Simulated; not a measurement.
# RbP2Ru2: convergence with k mesh

The system is RbP2Ru2.

```
Ru Rb P
1.0
    -2.01581    2.01581    6.60592
     2.01581   -2.01581    6.60592
     2.01581    2.01581   -6.60592
Ru Rb P
2 1 2
Direct
  0.25253 0.74899 0.50103
  0.74455 0.24739 0.48895
  0.99043 0.99866 0.99214
  0.68133 0.67978 0.02282
  0.33043 0.34015 0.00886
```

The cell comes from a database or a generator and needn't be the stable form of this composition.

The cell isn't the ideal one: atoms moved at random, drawn with an rms of 0.05 Å.

- Program: an electronic-structure code
- Task: convergence study
- Functional: r2SCAN
- Potentials or basis: built-in PAW
- Cutoff: 500 eV (not typed: the program's choice for these potentials)
- k mesh: 2 × 2 × 3
- Occupations: fermi-dirac, width 0.05 eV
- Spin: no spin polarisation
- Hubbard terms: Ru d U = 1 eV

These are the settings of the first run; the series varies k mesh, with any setting tied to it.

Hardware: 2 threads of Intel(R) Xeon(R) Platinum 8259CL CPU @ 2.50GHz (Skylake/Cascade Lake), with other jobs on the host.

```tsv
k mesh	energy less the tightest run, at zero smearing (meV/atom)	pressure (GPa)	largest force (eV/Å)	SCF cycles	CPU time (s)	peak memory (GiB)
2 × 2 × 3	-10.09	0.96	1.101	12	16	0.6
3 × 3 × 4	-2.50	1.40	1.135	11	27	0.64
3 × 3 × 5	-4.02	1.40	1.101	11	32	0.66
4 × 4 × 5	1.87	1.39	1.095	11	44	0.74
5 × 5 × 7	0.59	1.46	1.085	11	81	0.93
6 × 6 × 8	0.43	1.46	1.089	11	130	1.2
8 × 8 × 11	-0.31	1.44	1.092	11	310	2.1
10 × 10 × 13	0.08	1.45	1.088	11	550	3.4
11 × 11 × 15	0.00	1.45	1.089	11	810	4.4
```

Against the tightest run, the energy stays within 1 meV/atom from 5 × 5 × 7 on; the pressure stays within 0.1 GPa from 3 × 3 × 4 on; the largest force stays within 0.005 eV/Å from 5 × 5 × 7 on. Meshes of other sizes hit other points, so gaps and Fermi surfaces needn't settle smoothly. The tightest run that finished is the yardstick and may itself not be fully converged.

Caveat, for the tightest run too: U without spin polarisation on a metal has little footing; the PAW data sets come from PBE, with cores solved anew for the run's functional, which leaves a small shift of forces and pressure; the U is typed as a test and isn't derived for this compound.
